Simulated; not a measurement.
# MnRh: where the electrons are, part 2 of 2

For MnRh at its listed geometry, this session asks how the density differs from that of free atoms, which states sit where, where a hole goes, how expansion changes the bonding charge and how the functional moves the density.

DFT PBE, scalar-relativistic, plane waves, PAW. Earlier steps stand in the parts before.

### Step 6. The cell at 106 % of its volume

Fractional coordinates and the k mesh are kept.

Input file input.yaml:

```yaml
crystal:
  lattice:
    - [3.1037014315, 0.0, 0.0]
    - [0.0, 3.1037014315, 0.0]
    - [0.0, 0.0, 3.1037014315]
  atoms:
    - { symbol: Mn, position: [0.0, 0.0, 0.0], spin: 3.47 }
    - { symbol: Rh, position: [0.5, 0.5, 0.5], spin: 0.53 }
magnetization:
  spin_polarized: true
basis:
  ecutwfc: 420
  fft_grid_basis: typed
kpoints:
  mp_grid: { grid: [12, 12, 12] }
hamiltonian:
  xc: pbe
scf:
  occupations: { method: gaussian, width: 0.05 }
output:
  forces: true
  stress: true
  eigenvalues: true
  bader: true
  write_density: true
  volumetric_format: npy
  populations: true
  elf: true
```

Launch:

```sh
dft run input.yaml --threads 2 --pin off --max-ram 4096MiB --backend cpu --events-out ev --progress --plain --runs-dir out
```

The program printed:

```text
Warning: RAYON_NUM_THREADS=2 ignored (pool sized by the plan → 2); use --threads N
Engine: dft, aarch64-unknown-linux-gnu
Pseudopotentials: kind: paw
Pseudopotential: Mn, paw, valence charge 15, recommended cutoff 420 eV (normal), Mn.paw
Pseudopotential: Rh, paw, valence charge 17, recommended cutoff 420 eV (normal), Rh.paw
Functional definition: PBE
  parameter kappa = 0.804
  parameter beta = 0.06672455060314922
  exchange = pbe_x(kappa = kappa, mu = beta*pi^2/3)
  correlation = pbe_c(beta = beta)
Crystal: 2 atoms, lattice volume = 29.898 Å³
Basis set: ecut = 420 eV, 587 PW (Γ), exchange–correlation on 48×48×48 points (8 copies of the dense FFT grid, shifted against one another)
Bands: 22, of which v1, the nominal top of the filled ones, is band 16 counted from 1 (15 counted from 0)
Symmetry: 48 space group operations
Space group: Pm-3m (ITA 221), of the structure as read, at distance tolerance 3.1e-5 Å
Magnetic group: BNS 221.92 (UNI 1594), of the structure as read, at distance tolerance 3.1e-5 Å
k-points: 84 of 1728
Non-local potential: Mn, projectors of the file, l = 0: 3, l = 1: 2, l = 2: 3, l = 3: 1
Non-local potential: Rh, projectors of the file, l = 0: 3, l = 1: 2, l = 2: 2, l = 3: 1
PAW form: soft (Blöchl's): semilocal exchange-correlation on the pseudo side does not see the compensation charge
PAW one-centre angular grid: Mn, 590 points (default); XC on 64 Gauss nodes
PAW one-centre angular grid: Rh, 590 points (default); XC on 64 Gauss nodes
Initial density: superposition of atomic densities (chi_scale 0.1, normalization cell)
Starting moments: Σ|m| = 4 μB on 2 of 2 sites
Initial wavefunctions: pseudopotential atomic-orbital guess
Functional: x = pbe(κ = 0.804, μ = 0.2195149727645171), c = pbe(β = 0.06672455060314922)
SCF iter   1: F=—  HF=-10302.489227 eV  |F-HF|=—  |Δ(HF+E_count)|=         —  Δρ=5.83e-2 (↑4.27e-2 ↓5.83e-2)  dr2=2.38e0  dr2_m=2.30e-1  M=4.019 μB ∫|m|=4.049 μB  β_m=0.30  ethr=3.10e-3  ⟨swp⟩=4.6  Hψ=13812  notcnv=0
Mixer restart at iter 1: flushing history
preconditioner: auto → none  [metal: Δε(μ)=0.034 eV  Ē_g=7.186 eV  σ=0.050 eV  W_gap=0.36  n_scr=6 (ndim 8)  ℏωp=27.2 eV  f_vac=0.000  D(μ)=1.21/eV (n_scr^D=6)  sad-step TF]
SCF iter   2: F=—  HF=-10301.975555 eV  |F-HF|=—  |Δ(HF+E_count)|=   5.14e-1  Δρ=3.84e-2 (↑3.15e-2 ↓3.84e-2)  dr2=8.68e-1  dr2_m=1.72e-1  M=4.070 μB ∫|m|=4.111 μB  β_m=0.55  ethr=3.10e-3  ⟨swp⟩=2.0  Hψ=5829  notcnv=0  defer=207
SCF iter   3: F=—  HF=-10301.994161 eV  |F-HF|=—  |Δ(HF+E_count)|=   1.86e-2  Δρ=1.60e-2 (↑1.60e-2 ↓1.50e-2)  dr2=2.62e-1  dr2_m=5.12e-3  M=4.102 μB ∫|m|=4.168 μB  β_m=0.48  ethr=2.71e-3  ⟨swp⟩=2.2  Hψ=5901  notcnv=0  defer=208
SCF iter   4: F=—  HF=-10301.957457 eV  |F-HF|=—  |Δ(HF+E_count)|=   3.67e-2  Δρ=1.55e-2 (↑1.55e-2 ↓5.07e-3)  dr2=6.41e-2  dr2_m=2.04e-2  M=4.108 μB ∫|m|=4.191 μB  β_m=0.47  ethr=8.20e-4  ⟨swp⟩=2.6  Hψ=7615  notcnv=0  defer=207
SCF iter   5: F=—  HF=-10301.973076 eV  |F-HF|=—  |Δ(HF+E_count)|=   1.56e-2  Δρ=8.27e-3 (↑8.27e-3 ↓2.24e-3)  dr2=1.49e-2  dr2_m=5.88e-3  M=4.112 μB ∫|m|=4.201 μB  β_m=0.73  ethr=2.00e-4  ⟨swp⟩=2.0  Hψ=4582  notcnv=0  defer=207
SCF iter   6: F=—  HF=-10301.978739 eV  |F-HF|=—  |Δ(HF+E_count)|=   5.66e-3  Δρ=2.00e-3 (↑2.00e-3 ↓9.56e-4)  dr2=2.11e-3  dr2_m=2.59e-4  M=4.113 μB ∫|m|=4.207 μB  β_m=0.70  ethr=4.67e-5  ⟨swp⟩=2.3  Hψ=5751  notcnv=0  defer=207
SCF iter   7: F=—  HF=-10301.978891 eV  |F-HF|=—  |Δ(HF+E_count)|=   1.53e-4  Δρ=1.82e-4 (↑1.82e-4 ↓9.60e-5)  dr2=7.02e-6  dr2_m=3.81e-6  M=4.113 μB ∫|m|=4.209 μB  β_m=0.78  ethr=6.60e-6  ⟨swp⟩=2.1  Hψ=4942  notcnv=0  defer=207
SCF iter   8: F=—  HF=-10301.978896 eV  |F-HF|=—  |Δ(HF+E_count)|=   4.74e-6  Δρ=2.64e-5 (↑1.31e-5 ↓2.64e-5)  dr2=8.56e-8  dr2_m=9.34e-8  M=4.113 μB ∫|m|=4.209 μB  β_m=0.87  ethr=2.19e-8  ⟨swp⟩=2.2  Hψ=5803  notcnv=0  defer=207
SCF iter   9: F=—  HF=-10301.978896 eV  |F-HF|=—  |Δ(HF+E_count)|=   7.59e-8  Δρ=5.14e-6 (↑2.10e-6 ↓5.14e-6)  dr2=6.83e-9  dr2_m=3.33e-9  M=4.113 μB ∫|m|=4.209 μB  β_m=0.93  ethr=2.68e-10  ⟨swp⟩=2.0  Hψ=6024  notcnv=0  defer=207
SCF iter  10: F=-10301.978896 eV  HF=-10301.978896 eV  |F-HF|=1.00e-8  |Δ(HF+E_count)|=   2.13e-9  Δρ=3.21e-6 (↑2.11e-6 ↓3.21e-6)  dr2=1.14e-8  dr2_m=3.25e-10  M=4.113 μB ∫|m|=4.209 μB  ethr=2.13e-11  ⟨swp⟩=4.6  Hψ=12029  notcnv=0
SCF 1 converged in 10 iterations: F = -10301.978896 eV  dr2 = 1.14e-8
SCF converged after 10 iterations
Magnetization: 4.1134 μB (18.0567 up, 13.9433 down)
Absolute magnetization: 4.2050 μB (∫|ρ↑−ρ↓|, with the PAW one-centre terms)
Spin contamination: 0.1463 ħ² per cell (⟨S²⟩ above its minimum at these occupations)
Per-site moments (μB) at R_I (Å): [(3.5715496407900873, 1.1087522677444654), (0.46921362466567057, 1.1087522677444654)]
Free energy (F): -10301.978896 eV
Harris-Foulkes:  -10301.978896 eV  (|F-HF|=1.00e-8)
Internal energy: -10301.976904 eV  (E = F + TS)
E sigma→0 (E₀):  -10301.977900 eV
Entropy (-TS):   -0.001992 eV (-0.996 meV/atom)
Fermi energy:    16.976319 eV
--- Per-component energies (eV) ---
  E_band       = -371.140401
  E_kinetic    = 871.516749
  E_local      = -3590.860332  (includes V_loc(G=0)·N_el)
  E_nonlocal   = 601.618430
  E_hartree    = 1370.495599
  E_xc         = -333.228390
  E_vxc        = -420.837448  (∫ρ·V_xc dr)
  E_paw        = -4889.708728  (= ΣΔE_a)
  E_vpaw       = -573.572680  (= ΣTr[D̂ρ^β])
  E_aug_tail   = 0.000892  (compensation charges beyond the density's cutoff)
  E_ewald      = -4331.811123
  E_smearing   = -0.001992  (= −TS)
  E_closure    = -0.000000  (closes the sum)
  Σ components = -10301.978896   (vs F -10301.978896, Δ=0.00e0)
--- Forces (eV/Å), atoms counted from 1 ---
  atom   1  Mn    -0.00000000     0.00000000    -0.00000000
  atom   2  Rh     0.00000000    -0.00000000     0.00000000
  max |Σ_I F_I| component: 4.94e-29 eV/Å
--- Stress (GPa, compression-positive) ---
      -10.911522       0.000000       0.000000
       -0.000000     -10.911522       0.000000
        0.000000       0.000000     -10.911522
  P = ⅓ Tr σ = -10.9115 GPa (-109.115 kbar)
--- Band table (eV; the first three rows and the last of 168) ---
  k-point 0 ↑: bands = ["-63.9100", "-61.2881", "-32.6234", "-32.6234", "-32.6234", "-29.1385", "-29.1385", "-29.1385", "9.5438", "12.1765", "12.1765", "14.5293", "14.5293", "14.5293", "15.9032", "15.9032", "17.2158", "17.2158", "17.2158", "25.2749", "25.2749", "25.2749"]
  k-point 1 ↑: bands = ["-63.9097", "-61.2878", "-32.6255", "-32.6229", "-32.6229", "-29.1447", "-29.1384", "-29.1384", "9.6716", "12.2335", "12.2480", "14.5294", "14.5294", "14.5683", "15.8347", "15.9305", "17.0714", "17.0714", "17.1687", "24.5741", "25.5598", "25.5598"]
  k-point 2 ↑: bands = ["-63.9091", "-61.2871", "-32.6311", "-32.6216", "-32.6216", "-29.1615", "-29.1383", "-29.1383", "10.0451", "12.4018", "12.4454", "14.5357", "14.5357", "14.6826", "15.6344", "16.0090", "16.7009", "16.7009", "17.0323", "23.0452", "26.3497", "26.3497"]
  k-point 83 ↓: bands = ["-60.8696", "-59.9747", "-28.8030", "-28.8030", "-28.8030", "-28.8027", "-28.8027", "-28.8027", "13.6294", "13.6294", "13.6294", "16.4325", "16.4325", "16.4325", "17.4289", "17.4289", "19.6829", "19.6829", "25.7545", "25.7545", "25.7545", "25.7599"]
--- Löwdin populations: 2 sites ---
  site symbol       q [e]    m [muB]
     0     Mn     14.4497     3.7334
     1     Rh     17.2580     0.4174
  spilling = 0.009134 (of n_electrons = 32.000000)
--- Bader charges: 2 sites ---
  site symbol  charge [e]  shift [e]    m [muB]
     0     Mn      0.7175     0.0008     3.6570
     1     Rh     -0.7175     0.0008     0.4564
  estimated error of the sums over rays = 3.8e-4 e
```

Wall time 9 s (2 threads of Arm Neoverse V2, shared host); peak memory 0.39 GiB.

Deformation density at this volume.

Deformation density in a lattice plane of the grid's cell (edges 3.10 and 3.10 Å, at 0.000 of the third edge), which holds Mn.

Ten even steps from '0' (-28.34 × 10⁻³ e/Å³) to '9' (45.47 × 10⁻³ e/Å³):
```
986542100123332100124568
864221101234443210112246
753111122345554322111135
432112234556665543221123
111112345666766654321111
000123456777777765432100
001234567788888776543210
122345677888888877654322
233456678888888887665433
334456778888888887765443
233456678888888887665433
122345677888888877654322
001234567788888776543210
000123456777777765432100
111112345666766654321111
432112234556665543221123
753111122345554322111135
864221101234443210112246
986542100123332100124568
999863100123332100136899
```
Columns run along the first of these edges and rows up along the second, over one cell in 24 and 20 even steps from the bottom left corner. Atoms in the plane (fractional): Mn at (0.00, 0.00).

> What does the deformation density say about the bonding?

Mn–Rh (2.69 Å): Δρ is +0.03 e/Å³ at the midpoint.
Outside the cores the largest gain is 0.04 e/Å³, 1.6 Å from a Rh nucleus, and the largest loss 0.04 e/Å³, at the edge of the Rh core regions.
The rearranged charge, half the integral of |Δρ|, is about 0.17 e an atom.
Bader charges: Mn +0.72 and Rh −0.72 e.

> Metal or insulator at this level?

It is metallic at this level of theory.

### Step 7. The same cell with LDA

Input file input.yaml:

```yaml
crystal:
  lattice:
    - [3.044, 0.0, 0.0]
    - [0.0, 3.044, 0.0]
    - [0.0, 0.0, 3.044]
  atoms:
    - { symbol: Mn, position: [0.0, 0.0, 0.0], spin: 3.47 }
    - { symbol: Rh, position: [0.5, 0.5, 0.5], spin: 0.53 }
magnetization:
  spin_polarized: true
basis:
  ecutwfc: 420
  fft_grid_basis: typed
kpoints:
  mp_grid: { grid: [12, 12, 12] }
hamiltonian:
  xc: lda
scf:
  occupations: { method: gaussian, width: 0.05 }
output:
  forces: true
  stress: true
  eigenvalues: true
  bader: true
  write_density: true
  volumetric_format: npy
  populations: true
```

Launch:

```sh
dft run input.yaml --threads 2 --pin off --max-ram 4096MiB --backend cpu --events-out ev --progress --plain --runs-dir out
```

The program printed:

```text
Warning: RAYON_NUM_THREADS=2 ignored (pool sized by the plan → 2); use --threads N
Engine: dft, aarch64-unknown-linux-gnu
Pseudopotentials: kind: paw
Pseudopotential: Mn, paw, valence charge 15, recommended cutoff 420 eV (normal), Mn.paw
Pseudopotential: Rh, paw, valence charge 17, recommended cutoff 420 eV (normal), Rh.paw
Functional definition: SPW92
  exchange = slater_x
  correlation = pw_c
Crystal: 2 atoms, lattice volume = 28.206 Å³
Basis set: ecut = 420 eV, 515 PW (Γ)
Bands: 22, of which v1, the nominal top of the filled ones, is band 16 counted from 1 (15 counted from 0)
Symmetry: 48 space group operations
Space group: Pm-3m (ITA 221), of the structure as read, at distance tolerance 3.0e-5 Å
Magnetic group: BNS 221.92 (UNI 1594), of the structure as read, at distance tolerance 3.0e-5 Å
k-points: 84 of 1728
Non-local potential: Mn, projectors of the file, l = 0: 3, l = 1: 2, l = 2: 3, l = 3: 1
Non-local potential: Rh, projectors of the file, l = 0: 3, l = 1: 2, l = 2: 2, l = 3: 1
PAW form: soft (Blöchl's): semilocal exchange-correlation on the pseudo side does not see the compensation charge
PAW frozen core: Mn, regenerated for the run's functional, and the local potential with it (the file was generated under x = pbe(κ = 0.804, μ = 0.2195149727645171), c = pbe(β = 0.06672455060314922))
PAW frozen core: Rh, regenerated for the run's functional, and the local potential with it (the file was generated under x = pbe(κ = 0.804, μ = 0.2195149727645171), c = pbe(β = 0.06672455060314922))
PAW one-centre angular grid: Mn, 590 points (default); XC on 64 Gauss nodes
PAW one-centre angular grid: Rh, 590 points (default); XC on 64 Gauss nodes
Initial density: superposition of atomic densities (chi_scale 0.1, normalization cell)
Starting moments: Σ|m| = 4 μB on 2 of 2 sites
Initial wavefunctions: pseudopotential atomic-orbital guess
Functional: x = slater, c = lda
SCF iter   1: F=—  HF=-10120.548883 eV  |F-HF|=—  |Δ(HF+E_count)|=         —  Δρ=6.47e-2 (↑4.55e-2 ↓6.47e-2)  dr2=3.13e0  dr2_m=1.37e-1  M=3.934 μB ∫|m|=3.945 μB  β_m=0.30  ethr=3.10e-3  ⟨swp⟩=4.5  Hψ=13816  notcnv=0
Mixer restart at iter 1: flushing history
preconditioner: auto → none  [metal: Δε(μ)=0.011 eV  Ē_g=7.531 eV  σ=0.050 eV  W_gap=0.13  n_scr=6 (ndim 8)  ℏωp=28.0 eV  f_vac=0.000  D(μ)=1.74/eV (n_scr^D=18)  sad-step TF]
SCF iter   2: F=—  HF=-10119.731884 eV  |F-HF|=—  |Δ(HF+E_count)|=   8.17e-1  Δρ=4.15e-2 (↑2.90e-2 ↓4.15e-2)  dr2=1.17e0  dr2_m=1.05e-1  M=3.996 μB ∫|m|=4.010 μB  β_m=0.51  ethr=3.10e-3  ⟨swp⟩=2.3  Hψ=6428  notcnv=0  defer=214
SCF iter   3: F=—  HF=-10119.706259 eV  |F-HF|=—  |Δ(HF+E_count)|=   2.56e-2  Δρ=2.23e-2 (↑2.23e-2 ↓1.87e-2)  dr2=4.63e-1  dr2_m=6.46e-3  M=4.054 μB ∫|m|=4.075 μB  β_m=0.42  ethr=3.10e-3  ⟨swp⟩=2.4  Hψ=6180  notcnv=0  defer=215
SCF iter   4: F=—  HF=-10119.623278 eV  |F-HF|=—  |Δ(HF+E_count)|=   8.30e-2  Δρ=1.46e-2 (↑1.46e-2 ↓6.06e-3)  dr2=3.35e-2  dr2_m=2.13e-2  M=4.063 μB ∫|m|=4.087 μB  β_m=0.49  ethr=1.45e-3  ⟨swp⟩=2.3  Hψ=6420  notcnv=0  defer=198
SCF iter   5: F=—  HF=-10119.666627 eV  |F-HF|=—  |Δ(HF+E_count)|=   4.33e-2  Δρ=6.17e-3 (↑6.17e-3 ↓1.84e-3)  dr2=7.00e-3  dr2_m=3.40e-3  M=4.063 μB ∫|m|=4.090 μB  β_m=0.75  ethr=1.05e-4  ⟨swp⟩=2.7  Hψ=6600  notcnv=0  defer=198
SCF iter   6: F=—  HF=-10119.676515 eV  |F-HF|=—  |Δ(HF+E_count)|=   9.89e-3  Δρ=1.59e-3 (↑1.59e-3 ↓8.47e-4)  dr2=1.49e-3  dr2_m=7.61e-5  M=4.064 μB ∫|m|=4.092 μB  β_m=0.73  ethr=2.19e-5  ⟨swp⟩=2.3  Hψ=5682  notcnv=0  defer=198
SCF iter   7: F=—  HF=-10119.676722 eV  |F-HF|=—  |Δ(HF+E_count)|=   2.07e-4  Δρ=2.58e-4 (↑1.53e-4 ↓2.58e-4)  dr2=4.50e-5  dr2_m=3.05e-6  M=4.063 μB ∫|m|=4.091 μB  β_m=0.87  ethr=4.67e-6  ⟨swp⟩=2.1  Hψ=4947  notcnv=0  defer=198
SCF iter   8: F=—  HF=-10119.676747 eV  |F-HF|=—  |Δ(HF+E_count)|=   2.54e-5  Δρ=4.71e-5 (↑4.71e-5 ↓2.77e-5)  dr2=1.49e-6  dr2_m=5.69e-8  M=4.063 μB ∫|m|=4.091 μB  β_m=0.80  ethr=1.40e-7  ⟨swp⟩=2.1  Hψ=4911  notcnv=0  defer=198
SCF iter   9: F=—  HF=-10119.676747 eV  |F-HF|=—  |Δ(HF+E_count)|=   1.17e-7  Δρ=1.00e-5 (↑1.00e-5 ↓5.37e-6)  dr2=7.27e-8  dr2_m=2.90e-9  M=4.063 μB ∫|m|=4.091 μB  β_m=0.90  ethr=4.65e-9  ⟨swp⟩=2.0  Hψ=4887  notcnv=0  defer=198
SCF iter  10: F=-10119.676747 eV  HF=-10119.676747 eV  |F-HF|=6.18e-11  |Δ(HF+E_count)|=   5.62e-9  Δρ=3.78e-7 (↑3.78e-7 ↓2.62e-7)  dr2=7.02e-11  dr2_m=8.33e-12  M=4.063 μB ∫|m|=4.091 μB  ethr=2.27e-10  ⟨swp⟩=5.2  Hψ=13039  notcnv=0
SCF 1 converged in 10 iterations: F = -10119.676747 eV  dr2 = 7.02e-11
SCF converged after 10 iterations
Magnetization: 4.0628 μB (18.0314 up, 13.9686 down)
Absolute magnetization: 4.0908 μB (∫|ρ↑−ρ↓|, with the PAW one-centre terms)
Spin contamination: 0.0972 ħ² per cell (⟨S²⟩ above its minimum at these occupations)
Per-site moments (μB) at R_I (Å): [(3.3832844243434748, 1.0874247982619303), (0.55123408290906, 1.0874247982619303)]
Free energy (F): -10119.676747 eV
Harris-Foulkes:  -10119.676747 eV  (|F-HF|=6.18e-11)
Internal energy: -10119.675032 eV  (E = F + TS)
E sigma→0 (E₀):  -10119.675890 eV
Entropy (-TS):   -0.001715 eV (-0.857 meV/atom)
Fermi energy:    18.000553 eV
--- Per-component energies (eV) ---
  E_band       = -340.310062
  E_kinetic    = 874.135146
  E_local      = -3468.468705  (includes V_loc(G=0)·N_el)
  E_nonlocal   = 610.425473
  E_hartree    = 1320.060243
  E_xc         = -332.019887
  E_vxc        = -421.509673  (∫ρ·V_xc dr)
  E_paw        = -4708.044323  (= ΣΔE_a)
  E_vpaw       = -575.013203  (= ΣTr[D̂ρ^β])
  E_aug_tail   = 0.000751  (compensation charges beyond the density's cutoff)
  E_ewald      = -4416.770166
  E_core_change = 1.006435  (= ΣΔE_core)
  E_smearing   = -0.001715  (= −TS)
  E_closure    = -0.000000  (closes the sum)
  Σ components = -10119.676747   (vs F -10119.676747, Δ=0.00e0)
--- Forces (eV/Å), atoms counted from 1 ---
  atom   1  Mn    -0.00000000    -0.00000000    -0.00000000
  atom   2  Rh     0.00000000     0.00000000     0.00000000
  max |Σ_I F_I| component: 6.99e-29 eV/Å
--- Stress (GPa, compression-positive) ---
      -16.676641       0.000000       0.000000
       -0.000000     -16.676641       0.000000
        0.000000       0.000000     -16.676641
  P = ⅓ Tr σ = -16.6766 GPa (-166.766 kbar)
--- Band table (eV; the first three rows and the last of 168) ---
  k-point 0 ↑: bands = ["-62.1143", "-60.3611", "-31.1868", "-31.1868", "-31.1868", "-28.2624", "-28.2624", "-28.2624", "10.0723", "12.7848", "12.7848", "15.3634", "15.3634", "15.3634", "16.9802", "16.9802", "18.2757", "18.2757", "18.2757", "26.4332", "26.4332", "26.4332"]
  k-point 1 ↑: bands = ["-62.1139", "-60.3608", "-31.1894", "-31.1860", "-31.1860", "-28.2705", "-28.2625", "-28.2625", "10.2069", "12.8465", "12.8646", "15.3618", "15.3618", "15.4072", "16.9021", "17.0105", "18.1135", "18.1135", "18.2216", "25.7453", "26.7430", "26.7430"]
  k-point 2 ↑: bands = ["-62.1128", "-60.3600", "-31.1964", "-31.1839", "-31.1839", "-28.2925", "-28.2629", "-28.2629", "10.5991", "13.0287", "13.0853", "15.3644", "15.3644", "15.5364", "16.6747", "17.0978", "17.7007", "17.7007", "18.0646", "24.2163", "27.5947", "27.5947"]
  k-point 83 ↓: bands = ["-59.9104", "-58.4973", "-27.9251", "-27.9251", "-27.9251", "-27.7209", "-27.7209", "-27.7209", "14.3536", "14.3536", "14.3536", "17.1196", "17.1196", "17.1196", "18.3103", "18.3103", "20.3708", "20.3708", "26.8764", "27.1422", "27.1422", "27.1422"]
--- Löwdin populations: 2 sites ---
  site symbol       q [e]    m [muB]
     0     Mn     14.4974     3.5535
     1     Rh     17.2125     0.5298
  spilling = 0.009065 (of n_electrons = 32.000000)
--- Bader charges: 2 sites ---
  site symbol  charge [e]  shift [e]    m [muB]
     0     Mn      0.6606     0.0011     3.4774
     1     Rh     -0.6606     0.0011     0.5854
  estimated error of the sums over rays = 3.6e-4 e
```

It took 8.8 s on 2 threads of Arm Neoverse V2, shared host; peak memory 0.38 GiB.

Density with LDA less that of the base run, valid outside the PAW spheres.

The difference in a lattice plane of the grid's cell (edges 3.04 and 3.04 Å, at 0.000 of the third edge), which holds Mn.

Values in 10⁻³ e/Å³, 12 rows by 12 columns:
```
-39.47 -27.77  -1.81   8.04   5.96   0.62  -1.88   0.62   5.96   8.04  -1.81 -27.77
 -4.65  -1.81   5.43   7.19   3.34  -0.88  -2.37  -0.88   3.34   7.19   5.43  -1.81
  8.49   8.04   7.19   4.27   0.16  -2.11  -2.54  -2.11   0.16   4.27   7.19   8.04
  7.05   5.96   3.34   0.16  -2  -2.43  -2.36  -2.43  -2   0.16   3.34   5.96
  1.32   0.62  -0.88  -2.11  -2.43  -2.16  -2.01  -2.16  -2.43  -2.11  -0.88   0.62
 -1.59  -1.88  -2.37  -2.54  -2.36  -2.01  -1.81  -2.01  -2.36  -2.54  -2.37  -1.88
  1.32   0.62  -0.88  -2.11  -2.43  -2.16  -2.01  -2.16  -2.43  -2.11  -0.88   0.62
  7.05   5.96   3.34   0.16  -2  -2.43  -2.36  -2.43  -2   0.16   3.34   5.96
  8.49   8.04   7.19   4.27   0.16  -2.11  -2.54  -2.11   0.16   4.27   7.19   8.04
 -4.65  -1.81   5.43   7.19   3.34  -0.88  -2.37  -0.88   3.34   7.19   5.43  -1.81
-39.47 -27.77  -1.81   8.04   5.96   0.62  -1.88   0.62   5.96   8.04  -1.81 -27.77
-54.72 -39.47  -4.65   8.49   7.05   1.32  -1.59   1.32   7.05   8.49  -4.65 -39.47
```
Columns run along the first of these edges and rows up along the second, over one cell in 12 and 12 even steps from the bottom left corner. Atoms in the plane (fractional): Mn at (0.00, 0.00).

> How does the change of level move the electrons?

LDA has more density at the edge of the Mn core regions (up to 0.008 e/Å³) and less 1.6 Å from a Mn nucleus (by 0.003 e/Å³). Bader charges are Mn +0.72 and Rh −0.72 e with PBE and Mn +0.66 and Rh −0.66 e with LDA. The integrated |spin density| goes from 4.2 to 4.1 μB a cell.

### Step 8. Summary of results

The summary covers parts 1 to 2.

```
                     quantity                                                    value
              gap on the mesh                                             none (metal)
                     pressure                                                 -2.1 GPa
                Bader charges                                     Mn +0.72, Rh -0.72 e
                       moment                                             4.09 μB/cell
the states at the Fermi level                            Rh 4d (55 %) and Mn 3d (40 %)
              at 106 % volume  -10.9 GPa, gap none (metal), Bader Mn +0.72, Rh -0.72 e
                     with LDA          gap none (metal), -16.7 GPa, 8.8 s against 10 s
```

What this shows: Mn–Rh (2.64 Å): Δρ is +0.03 e/Å³ at the midpoint. Outside the cores the largest gain is 0.04 e/Å³, 1.5 Å from a Rh nucleus, and the largest loss 0.05 e/Å³, at the edge of the Rh core regions. In space (atomic cells sized by Bader volumes, not orbital character) the change of density that the hole brings, screening included, divides as Rh about 60 % and Mn about 40 %; this need not match the band edge's orbital character. Mn–Rh goes from 2.64 to 2.69 Å with the volume, and the deformation density at its midpoint stays at +0.03 e/Å³.
